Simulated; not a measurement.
# GdOF: from a guess to a relaxed structure, part 3 of 4

Aim: relax a trial structure of GdOF and see where it ends.

DFT PBE, scalar-relativistic, plane waves, PAW.

## (4) Coarse relaxation, continued

The end of the coarse run is made exact in the group found at a tolerance of 0.06 Å and reduced to its primitive cell.

The input, input.yaml:

```yaml
crystal:
  lattice:
    - [3.8192307087, 0.0, 0.0]
    - [-1.9096153543, 3.3075508166, 0.0]
    - [0.0, 0.0, 2.956904006]
  atoms:
    - { symbol: Gd, position: [0.0, 0.0, 0.0], spin: 7.56 }
    - { symbol: O, position: [0.3333333333, 0.6666666667, 0.5] }
    - { symbol: F, position: [0.6666666667, 0.3333333333, 0.5] }
basis:
  ecutwfc: 420
kpoints:
  mp_grid: { grid: [6, 6, 6] }
hamiltonian:
  xc: pbe
scf:
  occupations: { method: gaussian, width: 0.1 }
  lower_state_search: "off"
output:
  forces: true
  stress: true
  eigenvalues: true
  populations: true
magnetization:
  spin_polarized: true
relax:
  adjacent_minimum: "off"
  f_tol: 0.04
  max_steps: 70
  cell: { stress_tol: 0.4 }
```

On the command line:

```
$ dft run input.yaml --threads 1 --pin off --max-ram 2560MiB --backend cpu --events-out ev --progress --plain --runs-dir out
```

The program printed:

```text
Warning: RAYON_NUM_THREADS=1 ignored (pool sized by the plan → 1); use --threads N
Gd: projections on atomic orbitals take those of the free atom [Kr 4d10] 4f7 5s2 5p6 5d1 6s2, of charge +0.00 (hamiltonian.pseudopotentials.projection_atoms); the dataset's partial waves leave at most 2.5e-4 of an orbital's norm unspanned inside its sphere
Engine: dft, aarch64-unknown-linux-gnu
Pseudopotentials: kind: paw
Pseudopotential: Gd, paw, valence charge 18, recommended cutoff 420 eV (normal), Gd.paw
Pseudopotential: O, paw, valence charge 6, recommended cutoff 420 eV (normal), O.paw
Pseudopotential: F, paw, valence charge 7, recommended cutoff 420 eV (normal), F.paw
Functional definition: PBE
  parameter kappa = 0.804
  parameter beta = 0.06672455060314922
  exchange = pbe_x(kappa = kappa, mu = beta*pi^2/3)
  correlation = pbe_c(beta = beta)
Crystal: 3 atoms, lattice volume = 37.352 Å³
Basis set: ecut = 420 eV, 729 PW (Γ), exchange–correlation on 54×54×40 points (8 copies of the dense FFT grid, shifted against one another)
Bands: 24, of which v1, the nominal top of the filled ones, is band 16 counted from 1 (15 counted from 0)
Symmetry: 12 space group operations
Space group: P-6m2 (ITA 187), of the structure as read, at distance tolerance 3.3e-5 Å
Magnetic group: BNS 187.209 (UNI 1439), of the structure as read, at distance tolerance 3.3e-5 Å
k-points: 28 of 216 (time reversal used)
Non-local potential: Gd, projectors of the file, l = 0: 3, l = 1: 2, l = 2: 2, l = 3: 3
Non-local potential: O, projectors of the file, l = 0: 2, l = 1: 2, l = 2: 1
Non-local potential: F, projectors of the file, l = 0: 2, l = 1: 2, l = 2: 1
PAW form: soft (Blöchl's): semilocal exchange-correlation on the pseudo side does not see the compensation charge
PAW one-centre angular grid: Gd, 590 points (default); XC on 64 Gauss nodes
PAW one-centre angular grid: O, 110 points (default); XC on 64 Gauss nodes
PAW one-centre angular grid: F, 110 points (default); XC on 64 Gauss nodes
Initial density: superposition of atomic densities (chi_scale 0.1, normalization cell, long waves kept (reshape's long-wave potential 0.00 eV rms))
Starting moments: Σ|m| = 7.56 μB on 1 of 3 sites
Initial wavefunctions: pseudopotential atomic-orbital guess
Functional: x = pbe(κ = 0.804, μ = 0.2195149727645171), c = pbe(β = 0.06672455060314922)
SCF iter   1: F=—  HF=-10734.790261 eV  |F-HF|=—  |Δ(HF+E_count)|=         —  Δρ=8.71e-1 (↑4.10e-1 ↓8.71e-1)  dr2=6.34e2  dr2_m=3.18e1  M=0.711 μB ∫|m|=0.713 μB  β_m=0.02  ethr=3.10e-3  ⟨swp⟩=5.1  Hψ=5392  notcnv=0
Mixer restart at iter 1: flushing history
preconditioner: auto → none  [metal: Δε(μ)=0.018 eV  Ē_g=13.143 eV  σ=0.100 eV  W_gap=0.10  n_scr=8 (ndim 8)  ℏωp=32.7 eV  f_vac=0.000  D(μ)=1.93/eV (n_scr^D=20)  sad-step TF]
SCF iter   2: F=—  HF=-10719.578369 eV  |F-HF|=—  |Δ(HF+E_count)|=    1.52e1  Δρ=6.29e-1 (↑3.61e-1 ↓6.29e-1)  dr2=3.92e2  dr2_m=1.31e1  M=2.029 μB ∫|m|=2.119 μB  β_m=0.03  ethr=3.10e-3  ⟨swp⟩=3.0  Hψ=2926  notcnv=0  defer=174
Mixer restart at iter 2: flushing history
SCF iter   3: F=—  HF=-10708.717206 eV  |F-HF|=—  |Δ(HF+E_count)|=    1.09e1  Δρ=2.71e-1 (↑1.99e-1 ↓2.71e-1)  dr2=5.82e0  dr2_m=1.78e1  M=7.100 μB ∫|m|=7.431 μB  β_m=0.10  ethr=3.10e-3  ⟨swp⟩=3.8  Hψ=3342  notcnv=0  defer=152
Mixer restart at iter 3: flushing history
SCF iter   4: F=—  HF=-10708.321327 eV  |F-HF|=—  |Δ(HF+E_count)|=   3.96e-1  Δρ=2.46e-1 (↑1.79e-1 ↓2.46e-1)  dr2=4.42e0  dr2_m=1.46e1  M=7.090 μB ∫|m|=7.396 μB  β_m=0.16  ethr=3.10e-3  ⟨swp⟩=2.5  Hψ=2152  notcnv=0  defer=108
Mixer restart at iter 4: flushing history
SCF iter   5: F=—  HF=-10707.791602 eV  |F-HF|=—  |Δ(HF+E_count)|=   5.30e-1  Δρ=2.08e-1 (↑1.51e-1 ↓2.08e-1)  dr2=2.80e0  dr2_m=1.05e1  M=7.069 μB ∫|m|=7.317 μB  β_m=0.27  ethr=3.10e-3  ⟨swp⟩=2.3  Hψ=2294  notcnv=0  defer=110
Mixer restart at iter 5: flushing history
SCF iter   6: F=—  HF=-10707.136731 eV  |F-HF|=—  |Δ(HF+E_count)|=   6.55e-1  Δρ=1.55e-1 (↑1.11e-1 ↓1.55e-1)  dr2=1.29e0  dr2_m=5.82e0  M=7.047 μB ∫|m|=7.163 μB  β_m=0.50  ethr=3.10e-3  ⟨swp⟩=2.4  Hψ=2446  notcnv=0  defer=111
Mixer restart at iter 6: flushing history
SCF iter   7: F=—  HF=-10706.492021 eV  |F-HF|=—  |Δ(HF+E_count)|=   6.45e-1  Δρ=7.96e-2 (↑5.80e-2 ↓7.96e-2)  dr2=4.12e-1  dr2_m=1.52e0  M=6.991 μB ∫|m|=6.995 μB  β_m=1.00  ethr=3.10e-3  ⟨swp⟩=2.4  Hψ=2870  notcnv=0  defer=114
SCF iter   8: F=—  HF=-10707.042696 eV  |F-HF|=—  |Δ(HF+E_count)|=   5.51e-1  Δρ=3.12e-2 (↑1.56e-2 ↓3.12e-2)  dr2=5.16e-1  dr2_m=6.52e-2  M=7.007 μB ∫|m|=7.008 μB  β_m=0.30  ethr=1.33e-3  ⟨swp⟩=3.0  Hψ=2574  notcnv=0  defer=115
Mixer restart at iter 8: flushing history
spin-set hold released at iteration 8 (site moments contracting): the magnetisation degrees of freedom join the quasi-Newton model from the next iteration; the mixer history was flushed
SCF iter   9: F=—  HF=-10708.838660 eV  |F-HF|=—  |Δ(HF+E_count)|=    1.80e0  Δρ=6.19e-2 (↑2.62e-2 ↓6.19e-2)  dr2=3.07e0  dr2_m=1.98e-1  M=6.621 μB ∫|m|=6.621 μB  β_m=0.37  ethr=1.33e-3  ⟨swp⟩=2.9  Hψ=2860  notcnv=0  defer=116
SCF iter  10: F=—  HF=-10711.229591 eV  |F-HF|=—  |Δ(HF+E_count)|=    2.39e0  Δρ=7.32e-2 (↑4.90e-2 ↓7.32e-2)  dr2=6.17e0  dr2_m=8.39e-2  M=7.000 μB ∫|m|=7.041 μB  β_m=0.32  ethr=1.33e-3  ⟨swp⟩=4.5  Hψ=3470  notcnv=0  defer=116
SCF iter  11: F=—  HF=-10710.836072 eV  |F-HF|=—  |Δ(HF+E_count)|=   3.94e-1  Δρ=5.45e-2 (↑2.20e-2 ↓5.45e-2)  dr2=2.44e0  dr2_m=1.22e-1  M=7.000 μB ∫|m|=7.042 μB  β_m=0.30  ethr=1.33e-3  ⟨swp⟩=3.1  Hψ=3070  notcnv=0  defer=108
SCF iter  12: F=—  HF=-10710.541504 eV  |F-HF|=—  |Δ(HF+E_count)|=   2.95e-1  Δρ=4.30e-2 (↑1.20e-2 ↓4.30e-2)  dr2=1.19e0  dr2_m=1.13e-1  M=7.006 μB ∫|m|=7.037 μB  β_m=0.65  ethr=1.33e-3  ⟨swp⟩=3.0  Hψ=2589  notcnv=0  defer=109
SCF iter  13: F=—  HF=-10710.396056 eV  |F-HF|=—  |Δ(HF+E_count)|=   1.45e-1  Δρ=3.17e-2 (↑7.80e-3 ↓3.17e-2)  dr2=5.45e-1  dr2_m=7.23e-2  M=7.007 μB ∫|m|=7.033 μB  β_m=0.79  ethr=1.33e-3  ⟨swp⟩=2.4  Hψ=1889  notcnv=0  defer=109
SCF iter  14: F=—  HF=-10710.317352 eV  |F-HF|=—  |Δ(HF+E_count)|=   7.87e-2  Δρ=2.01e-2 (↑5.24e-3 ↓2.01e-2)  dr2=2.14e-1  dr2_m=3.12e-2  M=7.015 μB ∫|m|=7.029 μB  β_m=0.62  ethr=1.33e-3  ⟨swp⟩=2.2  Hψ=1782  notcnv=0  defer=108
SCF iter  15: F=—  HF=-10710.310613 eV  |F-HF|=—  |Δ(HF+E_count)|=   6.74e-3  Δρ=1.90e-2 (↑5.30e-3 ↓1.90e-2)  dr2=1.94e-1  dr2_m=2.78e-2  M=7.015 μB ∫|m|=7.026 μB  β_m=0.81  ethr=6.91e-4  ⟨swp⟩=1.5  Hψ=1784  notcnv=0  defer=106
SCF iter  16: F=—  HF=-10710.283514 eV  |F-HF|=—  |Δ(HF+E_count)|=   2.71e-2  Δρ=1.04e-2 (↑2.84e-3 ↓1.04e-2)  dr2=5.53e-2  dr2_m=8.58e-3  M=7.022 μB ∫|m|=7.024 μB  β_m=0.69  ethr=6.25e-4  ⟨swp⟩=1.7  Hψ=1493  notcnv=0  defer=106
SCF iter  17: F=—  HF=-10710.273728 eV  |F-HF|=—  |Δ(HF+E_count)|=   9.79e-3  Δρ=8.90e-4 (↑3.29e-4 ↓8.90e-4)  dr2=3.02e-4  dr2_m=7.62e-5  M=7.027 μB ∫|m|=7.028 μB  β_m=0.91  ethr=1.78e-4  ⟨swp⟩=2.6  Hψ=2390  notcnv=0  defer=103
SCF iter  18: F=—  HF=-10710.274716 eV  |F-HF|=—  |Δ(HF+E_count)|=   9.88e-4  Δρ=1.84e-3 (↑1.84e-3 ↓1.83e-3)  dr2=5.45e-3  dr2_m=3.38e-5  M=7.027 μB ∫|m|=7.028 μB  β_m=0.91  ethr=9.76e-7  ⟨swp⟩=2.9  Hψ=2210  notcnv=0  defer=103
SCF iter  19: F=—  HF=-10710.273912 eV  |F-HF|=—  |Δ(HF+E_count)|=   8.04e-4  Δρ=5.10e-4 (↑1.74e-4 ↓5.10e-4)  dr2=1.60e-4  dr2_m=1.80e-5  M=7.028 μB ∫|m|=7.029 μB  β_m=0.82  ethr=9.76e-7  ⟨swp⟩=2.9  Hψ=2049  notcnv=0  defer=103
SCF iter  20: F=—  HF=-10710.273891 eV  |F-HF|=—  |Δ(HF+E_count)|=   2.09e-5  Δρ=1.07e-4 (↑8.61e-5 ↓1.07e-4)  dr2=2.53e-6  dr2_m=2.71e-6  M=7.029 μB ∫|m|=7.029 μB  β_m=0.87  ethr=5.16e-7  ⟨swp⟩=2.0  Hψ=1497  notcnv=0  defer=103
SCF iter  21: F=—  HF=-10710.273933 eV  |F-HF|=—  |Δ(HF+E_count)|=   4.22e-5  Δρ=6.91e-5 (↑3.45e-5 ↓6.91e-5)  dr2=3.40e-6  dr2_m=3.02e-7  M=7.029 μB ∫|m|=7.029 μB  β_m=0.79  ethr=8.17e-9  ⟨swp⟩=2.1  Hψ=2178  notcnv=0  defer=112
SCF iter  22: F=—  HF=-10710.273932 eV  |F-HF|=—  |Δ(HF+E_count)|=   6.49e-7  Δρ=2.00e-5 (↑1.60e-5 ↓2.00e-5)  dr2=3.49e-7  dr2_m=3.85e-8  M=7.029 μB ∫|m|=7.029 μB  β_m=0.89  ethr=8.17e-9  ⟨swp⟩=1.9  Hψ=1627  notcnv=0  defer=112
iter 23 did not close the SCF: its close was put off until two iterations running show no level that it waits for move by more than its bar (scf_convergence_deferred on its scf_iter line)
SCF iter  23: F=-10710.273932 eV  HF=-10710.273932 eV  |F-HF|=1.76e-8  |Δ(HF+E_count)|=   5.22e-8  Δρ=4.21e-6 (↑4.21e-6 ↓3.62e-6)  dr2=1.36e-8  dr2_m=2.48e-9  M=7.029 μB ∫|m|=7.030 μB  β_m=0.91  ethr=3.23e-10  ⟨swp⟩=9.4  Hψ=6848  notcnv=0
iter 24 did not close the SCF: its close was put off until two iterations running show no level that it waits for move by more than its bar (scf_convergence_deferred on its scf_iter line)
SCF iter  24: F=-10710.273932 eV  HF=-10710.273932 eV  |F-HF|=4.44e-9  |Δ(HF+E_count)|=  1.86e-10  Δρ=2.45e-6 (↑1.90e-6 ↓2.45e-6)  dr2=4.76e-9  dr2_m=1.11e-10  M=7.029 μB ∫|m|=7.030 μB  β_m=0.65  ethr=4.39e-11  ⟨swp⟩=2.1  Hψ=4116  notcnv=0
SCF iter  25: F=-10710.273932 eV  HF=-10710.273932 eV  |F-HF|=1.82e-11  |Δ(HF+E_count)|=   1.10e-9  Δρ=3.74e-7 (↑3.74e-7 ↓2.33e-7)  dr2=8.54e-12  dr2_m=2.93e-11  M=7.029 μB ∫|m|=7.030 μB  ethr=1.53e-11  ⟨swp⟩=1.5  Hψ=3573  notcnv=0
SCF 1 converged in 25 iterations: F = -10710.273932 eV  dr2 = 8.54e-12
relax step   1: F+E_penalty+E_count = -10710.27393234 eV  Δ(F+E_penalty+E_count) = +0.000e0 eV  max|allowed force component| = 4.472e-17 eV/Å  Δτ_max = 0.0000 Å  P = +0.034 GPa  Ω = 37.352 Å³  (25 SCF iters, dr2 threshold 1.00e-7 eV, accepted)
Initial density: handed on by an earlier stage of this run
Starting moments: Σ|m| = 7.56 μB on 1 of 3 sites; this step starts from the density that it was given
Initial wavefunctions: pseudopotential atomic-orbital guess (no wavefunctions were taken with the density)
iter 1 solved again at ethr=1.35e-8 eV; its pass at ethr=3.10e-3 eV (dr2=4.18e-6 eV) is discarded
SCF iter   1: F=—  HF=-10710.273934 eV  |F-HF|=—  |Δ(HF+E_count)|=         —  Δρ=3.90e-7 (↑3.90e-7 ↓2.49e-7)  dr2=2.42e-11  dr2_m=2.82e-11  M=7.029 μB ∫|m|=7.030 μB  β_m=0.30  ethr=1.35e-8  ⟨swp⟩=4.2  Hψ=10037  notcnv=0
eigensolver tolerance schedule: the retry pair's looser diagonalisation over-reported the residual by 173161.42 of it (diagonalisation noise at 3.06 of the residual, at the tolerance the schedule requests for it); recorded, not acted on — ethr = c·dr2/N_el stays at c = 1.0e-1
preconditioner: auto → none  [metal: Δε(μ)=0.090 eV  Ē_g=13.048 eV  σ=0.100 eV  W_gap=0.42  n_scr=8 (ndim 8)  ℏωp=32.7 eV  f_vac=0.000  D(μ)=0.28/eV (n_scr^D=0)]
SCF iter   2: F=—  HF=-10710.273932 eV  |F-HF|=—  |Δ(HF+E_count)|=   1.21e-6  Δρ=2.89e-7 (↑2.89e-7 ↓2.73e-7)  dr2=3.84e-11  dr2_m=1.84e-11  M=7.029 μB ∫|m|=7.030 μB  β_m=0.30  ethr=1.00e-12  ⟨swp⟩=7.5  Hψ=5871  notcnv=0
SCF iter   3: F=-10710.273932 eV  HF=-10710.273932 eV  |F-HF|=0.00e0  |Δ(HF+E_count)|=  3.64e-12  Δρ=2.56e-7 (↑1.89e-7 ↓2.56e-7)  dr2=1.12e-11  dr2_m=1.45e-11  M=7.029 μB ∫|m|=7.030 μB  ethr=1.00e-12  ⟨swp⟩=2.1  Hψ=3362  notcnv=0
SCF 2 converged in 3 iterations: F = -10710.273932 eV  dr2 = 1.12e-11
relax step   2: F+E_penalty+E_count = -10710.27393234 eV  Δ(F+E_penalty+E_count) = +1.819e-12 eV  max|allowed force component| = 3.855e-17 eV/Å  Δτ_max = 0.0000 Å  P = +0.034 GPa  Ω = 37.352 Å³  stress off target by 2.35e-1 GPa  SCF on the basis re-selected at this cell (its energy is not comparable with the rows above)  (3 SCF iters)
basis re-selected at this cell: Δ(F+E_penalty+E_count) = +1.819e-12 eV, ΔP = +0.000 GPa vs the last step (what re-selecting the basis moved, of the pressure what is left beyond the Pulay correction that the steps carried, after the strain that the cell walked since its last selection, with what the two solves' SCF thresholds leave and, on support functions, any second-order correction that the steps lacked; it is no measure of the basis error at this ecutwfc). This SCF's stress stands 2.35e-1 GPa from its target on what of the cell is left free (relax.cell.stress_tol is 4.00e-1 GPa) and its largest allowed force component is 3.85e-17 eV/Å (relax.f_tol is 4.00e-2 eV/Å): within both
SCF converged after 3 iterations
Magnetization: 7.0290 μB (19.0145 up, 11.9855 down)
Absolute magnetization: 7.0295 μB (∫|ρ↑−ρ↓|, with the PAW one-centre terms)
Spin contamination: 0.0186 ħ² per cell (⟨S²⟩ above its minimum at these occupations)
Per-site moments (μB) at R_I (Å): [(6.868366664300821, 1.0951074617586949), (0.019022569900582993, 0.9095764745715786), (0.01917117171989662, 0.9095764745715786)]
Free energy (F): -10710.273932 eV
Harris-Foulkes:  -10710.273932 eV  (|F-HF|=0.00e0)
Internal energy: -10710.272510 eV  (E = F + TS)
E sigma→0 (E₀):  -10710.273221 eV
Entropy (-TS):   -0.001423 eV (-0.474 meV/atom)
Fermi energy:    13.550210 eV
--- Per-component energies (eV) ---
  E_band       = 56.885885
  E_kinetic    = 781.813150
  E_local      = -2358.890857  (includes V_loc(G=0)·N_el)
  E_nonlocal   = 414.097852
  E_hartree    = 938.224523
  E_xc         = -387.213907
  E_vxc        = -449.932537  (∫ρ·V_xc dr)
  E_paw        = -6808.921294  (= ΣΔE_a)
  E_vpaw       = -206.655087  (= ΣTr[D̂ρ^β])
  E_aug_tail   = 0.004390  (compensation charges beyond the density's cutoff)
  E_ewald      = -3289.386366
  E_smearing   = -0.001423  (= −TS)
  E_closure    = 0.000000  (closes the sum)
  Σ components = -10710.273932   (vs F -10710.273932, Δ=0.00e0)
--- Forces (eV/Å), atoms counted from 1 ---
  atom   1  Gd     0.00000000    -0.00000000     0.00000000
  atom   2  O      0.00000000    -0.00000000     0.00000000
  atom   3  F     -0.00000000     0.00000000     0.00000000
  max |Σ_I F_I| component: 4.63e-18 eV/Å
--- Stress (GPa, compression-positive) ---
       -0.067009      -0.000000       0.000000
        0.000000      -0.067009       0.000000
        0.000000       0.000000       0.235448
  P = ⅓ Tr σ = 0.0338 GPa (0.338 kbar)
--- Band table (eV; the first three rows and the last of 56) ---
  k-point 0 ↑: bands = ["-31.3912", "-9.9466", "-8.5400", "-8.5400", "-7.9991", "-2.7207", "7.6840", "7.6840", "8.8235", "9.1672", "9.1672", "9.4145", "9.4145", "9.4328", "9.4549", "9.7431", "12.4080", "12.4080", "12.8926", "13.0891", "16.9902", "18.9278", "18.9278", "20.0057"]
  k-point 1 ↑: bands = ["-31.3386", "-10.0986", "-8.4780", "-8.4780", "-8.3111", "-2.5631", "7.7586", "7.7586", "8.3315", "9.2056", "9.2056", "9.3358", "9.4563", "9.4850", "9.4850", "9.5245", "12.1426", "12.1426", "12.2835", "14.6589", "18.2559", "18.2559", "18.3184", "19.5071"]
  k-point 2 ↑: bands = ["-31.2311", "-10.5852", "-8.6394", "-8.3507", "-8.3507", "-2.2665", "7.3103", "7.8878", "7.8878", "9.1832", "9.3131", "9.3150", "9.3150", "9.4592", "9.6268", "9.6268", "11.4743", "11.6178", "11.6178", "17.1406", "17.1406", "18.1634", "18.7327", "18.7327"]
  k-point 27 ↓: bands = ["-28.0762", "-9.6448", "-7.7797", "-6.2840", "-6.2739", "-2.7936", "7.9321", "8.1559", "8.8409", "10.4989", "10.9273", "13.6547", "14.3536", "14.5729", "14.5754", "14.6078", "14.6628", "14.6679", "14.6858", "18.6227", "19.5696", "20.1230", "20.4767", "20.9995"]
--- Relaxed structure (1 steps of the walk, 1 accepted, 1 SCFs on fresh bases) ---
  F+E_penalty+E_count = -10710.27393234 eV   max|allowed force component| = 3.855e-17 eV/Å   (the final SCF, on the basis selected at the relaxed cell)
  cell:  # Å, volume = 37.3525 Å³
    - [3.819230708672377, -2.886757052802334e-11, 0.0]
    - [-1.9096153543111885, 3.3075508166383565, 0.0]
    - [0.0, 0.0, 2.956904006]
  atoms:
    - { symbol: Gd, position: [0.0, 0.0, 0.0] }
    - { symbol: O, position: [0.3333333333333333, 0.6666666666666667, 0.5000000000000001] }
    - { symbol: F, position: [0.6666666666666667, 0.33333333333333337, 0.5000000000000001] }
--- Löwdin populations: 3 sites ---
  site symbol       q [e]    m [muB]
     0     Gd     16.9219     6.9764
     1      O      6.6112     0.0281
     2      F      7.3939     0.0235
  spilling = 0.002356 (of n_electrons = 31.000000)
```

Run time: 17 s. Hardware: 1 thread of Arm Neoverse V2, shared host; peak memory 0.34 GiB.

Step by step:

| step | E - E(step 1) (eV/cell) | largest force component (eV/Å) | pressure (GPa) | volume (Å³) |
| --- | --- | --- | --- | --- |
| 1 | 0.0000 | 0.0000 | 0.03 | 37.35 |
| 2 | 0.0000 | 0.0000 | 0.03 | 37.35 |

Step 1 is the start. Step 2 repeats the geometry before it on a plane-wave basis chosen anew for that cell, so its energy need not be comparable with the rows above.

|  | before | after | change |
| --- | --- | --- | --- |
| a (Å) | 3.819 | 3.819 | 0.0 % |
| b (Å) | 3.819 | 3.819 | 0.0 % |
| c (Å) | 2.957 | 2.957 | 0.0 % |
| volume (Å³/atom) | 12.45 | 12.45 | 0.0 % |
| shortest distance (Å) | 2.205 | 2.205 | 0.0 % |
| space group (0.01 Å) | P-6m2 | P-6m2 | same |

The run keeps the 12 symmetry operations of the start, so it could not have lowered the symmetry.

Per atom:

```tsv
atom	moment in the atom's sphere (μB)	Löwdin electrons
Gd1	6.87	16.92
O2	0.02	6.61
F3	0.02	7.39
```

[end of part 3 of 4]
